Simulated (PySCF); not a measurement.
# CaF: the SCF solver's settings

Aim: find out which solver settings change the answer for CaF.

The runs use PySCF 2.14.0; each script names its method and basis.

### Step 1. The starting structure

CaF: 2 atoms, charge 0, spin multiplicity 2.

Bond lengths: Ca1–F2 2.359 Å.

### Step 2. The run that the others are compared with

Input file input.py:

```python
from pyscf import gto, scf, mp

mol = gto.M(
    atom='Ca 0 0 0; F 0 0 2.359',
    basis='6-31g*',
    charge=0,
    spin=1,
    verbose=4,
)
mf = scf.UHF(mol)
mf.kernel()
mp.MP2(mf, frozen=6).kernel()
mf.dip_moment()
print('orbital energies (hartree):', [e[max(0, n-3):n+3].round(4) for e, n in zip(mf.mo_energy, mol.nelec)])
```

The run is started by

```
$ OMP_NUM_THREADS=1 python input.py
```

Its log is not repeated here.

It gives: E(SCF) = -776.178577 Eh, 10 cycles, E(MP2) − E(SCF) = -0.20013 Eh, ⟨S²⟩ = 0.750, μ = 4.93 D (of the SCF density).

The bond length is a typed value, not an optimised one.

### Step 3. Initial guess sap

Edit 1 changes initial guess: minao → sap.

input.py: that of step 2 with these lines changed.

```diff
@@ -10,2 +10,3 @@
 mf = scf.UHF(mol)
+mf.init_guess = 'sap'
 mf.kernel()
```

The run is started by

```
$ OMP_NUM_THREADS=1 python input.py
```

Log:

```text
PySCF version 2.14.0

[INPUT] verbose = 4
[INPUT] num. atoms = 2
[INPUT] num. electrons = 29
[INPUT] charge = 0
[INPUT] spin (= nelec alpha-beta = 2S) = 1
[INPUT] symmetry False subgroup None
[INPUT] Mole.unit = angstrom
[INPUT] Symbol           X                Y                Z      unit          X                Y                Z       unit  Magmom
[INPUT]  1 Ca     0.000000000000   0.000000000000   0.000000000000 AA    0.000000000000   0.000000000000   0.000000000000 Bohr   0.0
[INPUT]  2 F      0.000000000000   0.000000000000   2.359000000000 AA    0.000000000000   0.000000000000   4.457863927849 Bohr   0.0

nuclear repulsion = 40.378083071471
number of shells = 16
number of NR pGTOs = 102
number of NR cGTOs = 36
basis = 6-31g*
ecp = {}

******** <class 'pyscf.scf.uhf.UHF'> ********
method = UHF
initial guess = sap
damping factor = 0
level_shift factor = 0
DIIS = <class 'pyscf.scf.diis.CDIIS'>
diis_start_cycle = 1
diis_space = 8
diis_damp = 0
SCF conv_tol = 1e-09
SCF conv_tol_grad = None
SCF max_cycles = 50
direct_scf = True
direct_scf_tol = 1e-13
number electrons alpha = 15  beta = 14
Set gradient conv threshold to 3.16228e-05
Initial guess from superposition of atomic potentials (doi:10.1021/acs.jctc.8b01089)
This is the Gaussian fit version as described in doi:10.1063/5.0004046.
Found SAP basis sapgrasplarge
[... the frontier-level lines of each cycle are left out ...]
init E= -775.873991707246

cycle= 1 E= -776.142624909457  delta_E= -0.269  |g|= 0.324  |ddm|= 0.878
cycle= 2 E= -776.163733509376  delta_E= -0.0211  |g|= 0.224  |ddm|= 0.337
cycle= 3 E= -776.178524419642  delta_E= -0.0148  |g|= 0.009  |ddm|= 0.117
cycle= 4 E= -776.178573612545  delta_E= -4.92e-05  |g|= 0.00123  |ddm|= 0.0101
cycle= 5 E= -776.17857643542  delta_E= -2.82e-06  |g|= 0.000358  |ddm|= 0.00276
cycle= 6 E= -776.178576813603  delta_E= -3.78e-07  |g|= 0.000114  |ddm|= 0.00131
cycle= 7 E= -776.178576852271  delta_E= -3.87e-08  |g|= 3.75e-05  |ddm|= 0.000518
cycle= 8 E= -776.178576854999  delta_E= -2.73e-09  |g|= 1.13e-05  |ddm|= 0.000138
cycle= 9 E= -776.178576855204  delta_E= -2.04e-10  |g|= 3.59e-06  |ddm|= 2.69e-05
Extra cycle  E= -776.178576855226  delta_E= -2.26e-11  |g|= 2.28e-06  |ddm|= 8.03e-06
converged SCF energy = -776.178576855226  <S^2> = 0.75036275  2S+1 = 2.0003627

******** <class 'pyscf.mp.ump2.UMP2'> ********
nocc = (np.int64(9), np.int64(8)), nmo = (30, 30)
frozen orbitals 6
E(UMP2) = -776.378703915062  E_corr = -0.200127059836177
E(SCS-UMP2) = -776.369200740661  E_corr = -0.190623885435069
E_corr(same-spin) = -0.0571483688865503
E_corr(oppo-spin) = -0.142978690949627
Dipole moment(X, Y, Z, Debye):  0.00000,  0.00000, -4.92804
orbital energies (hartree): [array([-0.4319, -0.4319, -0.2292,  0.0141,  0.0141,  0.0666]), array([-0.4373, -0.4324, -0.4324, -0.0058,  0.0392,  0.0392])]
```

It took 0.8 s on 1 thread of Arm Neoverse V2, shared host; peak memory 0.14 GiB.

Result: E(SCF) = -776.178577 Eh (no change), 9 cycles, E(MP2) − E(SCF) = -0.20013 Eh, ⟨S²⟩ = 0.750, μ = 4.93 D (of the SCF density).

### Step 4. Initial guess 1e

Edit 2 changes initial guess: minao → 1e.

input.py: that of step 2 with these lines changed.

```diff
@@ -10,2 +10,3 @@
 mf = scf.UHF(mol)
+mf.init_guess = '1e'
 mf.kernel()
```

The run is started by

```
$ OMP_NUM_THREADS=1 python input.py
```

Log:

```text
PySCF version 2.14.0

[INPUT] verbose = 4
[INPUT] num. atoms = 2
[INPUT] num. electrons = 29
[INPUT] charge = 0
[INPUT] spin (= nelec alpha-beta = 2S) = 1
[INPUT] symmetry False subgroup None
[INPUT] Mole.unit = angstrom
[INPUT] Symbol           X                Y                Z      unit          X                Y                Z       unit  Magmom
[INPUT]  1 Ca     0.000000000000   0.000000000000   0.000000000000 AA    0.000000000000   0.000000000000   0.000000000000 Bohr   0.0
[INPUT]  2 F      0.000000000000   0.000000000000   2.359000000000 AA    0.000000000000   0.000000000000   4.457863927849 Bohr   0.0

nuclear repulsion = 40.378083071471
number of shells = 16
number of NR pGTOs = 102
number of NR cGTOs = 36
basis = 6-31g*
ecp = {}

******** <class 'pyscf.scf.uhf.UHF'> ********
method = UHF
initial guess = 1e
damping factor = 0
level_shift factor = 0
DIIS = <class 'pyscf.scf.diis.CDIIS'>
diis_start_cycle = 1
diis_space = 8
diis_damp = 0
SCF conv_tol = 1e-09
SCF conv_tol_grad = None
SCF max_cycles = 50
direct_scf = True
direct_scf_tol = 1e-13
number electrons alpha = 15  beta = 14
Set gradient conv threshold to 3.16228e-05
Initial guess from hcore.
[... the frontier-level lines of each cycle are left out ...]

init E= -768.039980365752
cycle= 1 E= -755.579457151556  delta_E= 12.5  |g|= 2.28  |ddm|= 10.3

cycle= 2 E= -741.461373370434  delta_E= 14.1  |g|= 4.21  |ddm|= 12.2
cycle= 3 E= -772.326041451814  delta_E= -30.9  |g|= 2.75  |ddm|= 6.52
cycle= 4 E= -774.001302498346  delta_E= -1.68  |g|= 2.21  |ddm|= 1.04
cycle= 5 E= -775.648880469774  delta_E= -1.65  |g|= 1.06  |ddm|= 1.28
cycle= 6 E= -776.125199336025  delta_E= -0.476  |g|= 0.219  |ddm|= 0.899
cycle= 7 E= -776.171957275971  delta_E= -0.0468  |g|= 0.0355  |ddm|= 0.462
cycle= 8 E= -776.177229992938  delta_E= -0.00527  |g|= 0.0161  |ddm|= 0.172
cycle= 9 E= -776.178556772021  delta_E= -0.00133  |g|= 0.00265  |ddm|= 0.113
cycle= 10 E= -776.178575681349  delta_E= -1.89e-05  |g|= 0.000761  |ddm|= 0.00989
cycle= 11 E= -776.178576771513  delta_E= -1.09e-06  |g|= 0.000178  |ddm|= 0.00259
cycle= 12 E= -776.178576841689  delta_E= -7.02e-08  |g|= 7.63e-05  |ddm|= 0.000701
cycle= 13 E= -776.178576854211  delta_E= -1.25e-08  |g|= 2.26e-05  |ddm|= 0.000353
cycle= 14 E= -776.178576855102  delta_E= -8.91e-10  |g|= 8.17e-06  |ddm|= 6.86e-05
Extra cycle  E= -776.178576855184  delta_E= -8.17e-11  |g|= 5.2e-06  |ddm|= 1.6e-05
converged SCF energy = -776.178576855184  <S^2> = 0.75036275  2S+1 = 2.0003627

******** <class 'pyscf.mp.ump2.UMP2'> ********
nocc = (np.int64(9), np.int64(8)), nmo = (30, 30)
frozen orbitals 6
E(UMP2) = -776.378703874316  E_corr = -0.200127019131784
E(SCS-UMP2) = -776.369200711059  E_corr = -0.190623855874834
E_corr(same-spin) = -0.0571483466345845
E_corr(oppo-spin) = -0.142978672497199
Dipole moment(X, Y, Z, Debye): -0.00000,  0.00000, -4.92802
orbital energies (hartree): [array([-0.4319, -0.4319, -0.2292,  0.0141,  0.0141,  0.0666]), array([-0.4373, -0.4324, -0.4324, -0.0058,  0.0392,  0.0392])]
```

Run time: 0.78 s. Hardware: 1 thread of Arm Neoverse V2, shared host.

This run: E(SCF) = -776.178577 Eh (no change), 14 cycles, E(MP2) − E(SCF) = -0.20013 Eh, ⟨S²⟩ = 0.750, μ = 4.93 D (of the SCF density).

### Step 5. Second-order solver on

Edit 3 changes second-order solver: off → on.

input.py: that of step 2 with these lines changed.

```diff
@@ -10,2 +10,3 @@
 mf = scf.UHF(mol)
+mf = mf.newton()
 mf.kernel()
```

The run is started by

```
$ OMP_NUM_THREADS=1 python input.py
```

Log:

```text
PySCF version 2.14.0

[INPUT] verbose = 4
[INPUT] num. atoms = 2
[INPUT] num. electrons = 29
[INPUT] charge = 0
[INPUT] spin (= nelec alpha-beta = 2S) = 1
[INPUT] symmetry False subgroup None
[INPUT] Mole.unit = angstrom
[INPUT] Symbol           X                Y                Z      unit          X                Y                Z       unit  Magmom
[INPUT]  1 Ca     0.000000000000   0.000000000000   0.000000000000 AA    0.000000000000   0.000000000000   0.000000000000 Bohr   0.0
[INPUT]  2 F      0.000000000000   0.000000000000   2.359000000000 AA    0.000000000000   0.000000000000   4.457863927849 Bohr   0.0

nuclear repulsion = 40.378083071471
number of shells = 16
number of NR pGTOs = 102
number of NR cGTOs = 36
basis = 6-31g*
ecp = {}

******** <class 'pyscf.soscf.newton_ah.SecondOrderUHF'> ********
method = SecondOrderUHF
initial guess = minao
damping factor = 0
level_shift factor = 0
DIIS = <class 'pyscf.scf.diis.CDIIS'>
diis_start_cycle = 1
diis_space = 8
diis_damp = 0
SCF conv_tol = 1e-09
SCF conv_tol_grad = None
SCF max_cycles = 50
direct_scf = True
direct_scf_tol = 1e-13
number electrons alpha = 15  beta = 14
******** <class 'pyscf.scf.uhf.UHF'> Newton solver flags ********
SCF tol = 1e-09
conv_tol_grad = None
max. SCF cycles = 50
direct_scf = True
direct_scf_tol = 1e-13
max_cycle_inner = 12
max_stepsize = 0.05
ah_start_tol = 1e+09
ah_level_shift = 0
ah_conv_tol = 1e-12
ah_lindep = 1e-14
ah_start_cycle = 1
ah_max_cycle = 40
ah_grad_trust_region = 2.5
kf_interval = 4
kf_trust_region = 5
canonicalization = True
Set conv_tol_grad to 3.16228e-05
[... the frontier-level lines of each cycle are left out ...]

Initial guess E= -776.078789209902  |g|= 0.475328
macro= 0  E= -776.177237830306  delta_E= -0.0984486  |g|= 0.0842442  3 KF 11 JK
macro= 1  E= -776.178576812688  delta_E= -0.00133898  |g|= 0.00271651  3 KF 10 JK
macro= 2  E= -776.178576855199  delta_E= -4.25102e-08  |g|= 1.83883e-05  2 KF 6 JK
macro= 3  E= -776.178576855198  delta_E= 2.27374e-13  |g|= 7.98583e-06  1 KF 2 JK
Canonicalize SCF orbitals
macro X = 4  E=-776.178576855198  |g|= 7.98583e-06  total 10 KF 34 JK
converged SCF energy = -776.178576855198  <S^2> = 0.7503627  2S+1 = 2.0003627

******** <class 'pyscf.mp.ump2.UMP2'> ********
nocc = (np.int64(9), np.int64(8)), nmo = (30, 30)
frozen orbitals 6
E(UMP2) = -776.378703767166  E_corr = -0.200126911967783
E(SCS-UMP2) = -776.369200603869  E_corr = -0.190623748670499
E_corr(same-spin) = -0.0571483219509699
E_corr(oppo-spin) = -0.142978590016813
Dipole moment(X, Y, Z, Debye):  0.00000, -0.00000, -4.92804
orbital energies (hartree): [array([-0.4319, -0.4319, -0.2292,  0.0141,  0.0141,  0.0666]), array([-0.4373, -0.4324, -0.4324, -0.0058,  0.0392,  0.0392])]
```

Wall time 0.8 s (1 thread of Arm Neoverse V2, shared host).

This run: E(SCF) = -776.178577 Eh (no change), 4 macro-iterations, E(MP2) − E(SCF) = -0.20013 Eh, ⟨S²⟩ = 0.750, μ = 4.93 D (of the SCF density).

### Step 6. Point-group symmetry on

Edit 4 changes point-group symmetry: off → on.

input.py: that of step 2 with these lines changed.

```diff
@@ -7,2 +7,3 @@
     spin=1,
+    symmetry=True,
     verbose=4,
```

The run is started by

```
$ OMP_NUM_THREADS=1 python input.py
```

Log:

```text
[lines on the frontier levels of each cycle are left out]
PySCF version 2.14.0

[INPUT] verbose = 4
[INPUT] num. atoms = 2
[INPUT] num. electrons = 29
[INPUT] charge = 0
[INPUT] spin (= nelec alpha-beta = 2S) = 1
[INPUT] symmetry True subgroup None
[INPUT] Mole.unit = angstrom
[INPUT] Symbol           X                Y                Z      unit          X                Y                Z       unit  Magmom
[INPUT]  1 Ca     0.000000000000   0.000000000000   0.000000000000 AA    0.000000000000   0.000000000000   0.000000000000 Bohr   0.0
[INPUT]  2 F      0.000000000000   0.000000000000   2.359000000000 AA    0.000000000000   0.000000000000   4.457863927849 Bohr   0.0

nuclear repulsion = 40.378083071471
point group symmetry = Coov
symmetry origin: [0.         0.         1.38347501]
symmetry axis x: [1. 0. 0.]
symmetry axis y: [0. 1. 0.]
symmetry axis z: [0. 0. 1.]
num. orbitals of irrep A1 = 16
num. orbitals of irrep E1x = 8
num. orbitals of irrep E1y = 8
num. orbitals of irrep E2x = 2
num. orbitals of irrep E2y = 2
number of shells = 16
number of NR pGTOs = 102
number of NR cGTOs = 36
basis = 6-31g*
ecp = {}

******** <class 'pyscf.scf.uhf_symm.SymAdaptedUHF'> ********
method = SymAdaptedUHF
initial guess = minao
damping factor = 0
level_shift factor = 0
DIIS = <class 'pyscf.scf.diis.CDIIS'>
diis_start_cycle = 1
diis_space = 8
diis_damp = 0
SCF conv_tol = 1e-09
SCF conv_tol_grad = None
SCF max_cycles = 50
direct_scf = True
direct_scf_tol = 1e-13
number electrons alpha = 15  beta = 14
Freeze 0 electrons in irreps []
    29 free electrons in irreps A1 E1x E1y E2x E2y
Set gradient conv threshold to 3.16228e-05
init E= -775.803730871976

cycle= 1 E= -776.078789209902  delta_E= -0.275  |g|= 0.475  |ddm|= 0.823
cycle= 2 E= -776.136723571797  delta_E= -0.0579  |g|= 0.348  |ddm|= 0.586
cycle= 3 E= -776.176411552876  delta_E= -0.0397  |g|= 0.0219  |ddm|= 0.219
cycle= 4 E= -776.178218441144  delta_E= -0.00181  |g|= 0.00831  |ddm|= 0.076
cycle= 5 E= -776.178554989238  delta_E= -0.000337  |g|= 0.00227  |ddm|= 0.0396
cycle= 6 E= -776.17857629116  delta_E= -2.13e-05  |g|= 0.000456  |ddm|= 0.0115
cycle= 7 E= -776.178576839158  delta_E= -5.48e-07  |g|= 9.84e-05  |ddm|= 0.00245
cycle= 8 E= -776.178576853308  delta_E= -1.41e-08  |g|= 3.1e-05  |ddm|= 0.000463
cycle= 9 E= -776.178576855064  delta_E= -1.76e-09  |g|= 8.54e-06  |ddm|= 0.00013
cycle= 10 E= -776.178576855223  delta_E= -1.59e-10  |g|= 2.69e-06  |ddm|= 3.02e-05
Extra cycle  E= -776.178576855232  delta_E= -9.21e-12  |g|= 1.73e-06  |ddm|= 6.04e-06
converged SCF energy = -776.178576855232  <S^2> = 0.75036274  2S+1 = 2.0003627

******** <class 'pyscf.mp.ump2.UMP2'> ********
nocc = (np.int64(9), np.int64(8)), nmo = (30, 30)
frozen orbitals 6
E(UMP2) = -776.378703881958  E_corr = -0.2001270267257
E(SCS-UMP2) = -776.369200713448  E_corr = -0.190623858216586
E_corr(same-spin) = -0.0571483544472159
E_corr(oppo-spin) = -0.142978672278484
Dipole moment(X, Y, Z, Debye):  0.00000,  0.00000, -4.92800
orbital energies (hartree): [array([-0.4319, -0.4319, -0.2292,  0.0141,  0.0141,  0.0666]), array([-0.4373, -0.4324, -0.4324, -0.0058,  0.0392,  0.0392])]
```

It took 0.78 s on 1 thread of Arm Neoverse V2, shared host.

Outcome: E(SCF) = -776.178577 Eh (no change), 10 cycles, E(MP2) − E(SCF) = -0.20013 Eh, ⟨S²⟩ = 0.750, μ = 4.93 D (of the SCF density).

### Step 7. DIIS space 20

Edit 5 changes DIIS space: default → 20.

input.py: that of step 2 with these lines changed.

```diff
@@ -10,2 +10,3 @@
 mf = scf.UHF(mol)
+mf.diis_space = 20
 mf.kernel()
```

The run is started by

```
$ OMP_NUM_THREADS=1 python input.py
```

Log:

```text
PySCF version 2.14.0

[INPUT] verbose = 4
[INPUT] num. atoms = 2
[INPUT] num. electrons = 29
[INPUT] charge = 0
[INPUT] spin (= nelec alpha-beta = 2S) = 1
[INPUT] symmetry False subgroup None
[INPUT] Mole.unit = angstrom
[INPUT] Symbol           X                Y                Z      unit          X                Y                Z       unit  Magmom
[INPUT]  1 Ca     0.000000000000   0.000000000000   0.000000000000 AA    0.000000000000   0.000000000000   0.000000000000 Bohr   0.0
[INPUT]  2 F      0.000000000000   0.000000000000   2.359000000000 AA    0.000000000000   0.000000000000   4.457863927849 Bohr   0.0

nuclear repulsion = 40.378083071471
number of shells = 16
number of NR pGTOs = 102
number of NR cGTOs = 36
basis = 6-31g*
ecp = {}

******** <class 'pyscf.scf.uhf.UHF'> ********
method = UHF
initial guess = minao
damping factor = 0
level_shift factor = 0
DIIS = <class 'pyscf.scf.diis.CDIIS'>
diis_start_cycle = 1
diis_space = 20
diis_damp = 0
SCF conv_tol = 1e-09
SCF conv_tol_grad = None
SCF max_cycles = 50
direct_scf = True
direct_scf_tol = 1e-13
number electrons alpha = 15  beta = 14
Set gradient conv threshold to 3.16228e-05
init E= -775.803730871976
[... the frontier-level lines of each cycle are left out ...]

cycle= 1 E= -776.078789209902  delta_E= -0.275  |g|= 0.475  |ddm|= 0.823
cycle= 2 E= -776.136723571797  delta_E= -0.0579  |g|= 0.348  |ddm|= 0.586
cycle= 3 E= -776.176411552875  delta_E= -0.0397  |g|= 0.0219  |ddm|= 0.219
cycle= 4 E= -776.178218441143  delta_E= -0.00181  |g|= 0.00831  |ddm|= 0.076
cycle= 5 E= -776.178554989238  delta_E= -0.000337  |g|= 0.00227  |ddm|= 0.0396
cycle= 6 E= -776.17857629116  delta_E= -2.13e-05  |g|= 0.000456  |ddm|= 0.0115
cycle= 7 E= -776.178576839159  delta_E= -5.48e-07  |g|= 9.84e-05  |ddm|= 0.00245
cycle= 8 E= -776.178576853309  delta_E= -1.42e-08  |g|= 3.1e-05  |ddm|= 0.000463
cycle= 9 E= -776.178576855064  delta_E= -1.76e-09  |g|= 8.54e-06  |ddm|= 0.00013
cycle= 10 E= -776.178576855223  delta_E= -1.59e-10  |g|= 2.61e-06  |ddm|= 3.1e-05
Extra cycle  E= -776.178576855233  delta_E= -9.89e-12  |g|= 1.69e-06  |ddm|= 5.63e-06
converged SCF energy = -776.178576855233  <S^2> = 0.75036274  2S+1 = 2.0003627

******** <class 'pyscf.mp.ump2.UMP2'> ********
nocc = (np.int64(9), np.int64(8)), nmo = (30, 30)
frozen orbitals 6
E(UMP2) = -776.378703879703  E_corr = -0.200127024469709
E(SCS-UMP2) = -776.369200711408  E_corr = -0.190623856174712
E_corr(same-spin) = -0.0571483536795443
E_corr(oppo-spin) = -0.142978670790164
Dipole moment(X, Y, Z, Debye):  0.00000, -0.00000, -4.92800
orbital energies (hartree): [array([-0.4319, -0.4319, -0.2292,  0.0141,  0.0141,  0.0666]), array([-0.4373, -0.4324, -0.4324, -0.0058,  0.0392,  0.0392])]
```

It took 0.78 s on 1 thread of Arm Neoverse V2, shared host.

Outcome: E(SCF) = -776.178577 Eh (no change), 10 cycles, E(MP2) − E(SCF) = -0.20013 Eh, ⟨S²⟩ = 0.750, μ = 4.93 D (of the SCF density).

### Step 8. Side by side

```tsv
run	E(SCF) (hartree)	from base (eV)	cycles	gap, α spin (eV)	SCF dipole (D)	after the SCF
base	-776.178577	0	10	6.62	4.93	MP2 correlation -5.446 eV, core frozen
initial guess sap	-776.178577	0.0000	9	6.62	4.93	MP2 correlation -5.446 eV, core frozen
initial guess 1e	-776.178577	0.0000	14	6.62	4.93	MP2 correlation -5.446 eV, core frozen
second-order solver on	-776.178577	0.0000	4 macro	6.62	4.93	MP2 correlation -5.446 eV, core frozen
point-group symmetry on	-776.178577	0.0000	10	6.62	4.93	MP2 correlation -5.446 eV, core frozen
DIIS space 20	-776.178577	0.0000	10	6.62	4.93	MP2 correlation -5.446 eV, core frozen
```

Wall time on 1 thread of Arm Neoverse V2, shared host, start-up included: base 0.83 s; initial guess sap 0.8 s; initial guess 1e 0.78 s; second-order solver on 0.8 s; point-group symmetry on 0.78 s; DIIS space 20 0.78 s.

Distance from each run's final energy (log10 hartree) by cycle:

```tsv
run	cycle 1	cycle 2	cycle 3	cycle 5	cycle 8	cycle 12
base	-1.0	-1.4	-2.7	-4.7	-8.7	done
initial guess sap	-1.4	-1.8	-4.3	-6.4	-9.6	done
initial guess 1e	1.3	1.5	0.6	-0.3	-2.9	-7.9
second-order solver on	-2.9	-7.4	< -11	done	done	done
point-group symmetry on	-1.0	-1.4	-2.7	-4.7	-8.7	done
DIIS space 20	-1.0	-1.4	-2.7	-4.7	-8.7	done
```

**Reading.** No change of the SCF energy comes from initial guess sap or initial guess 1e or second-order solver on or point-group symmetry on or DIIS space 20. The base needs 10 cycles and the run with initial guess 1e needs 14.
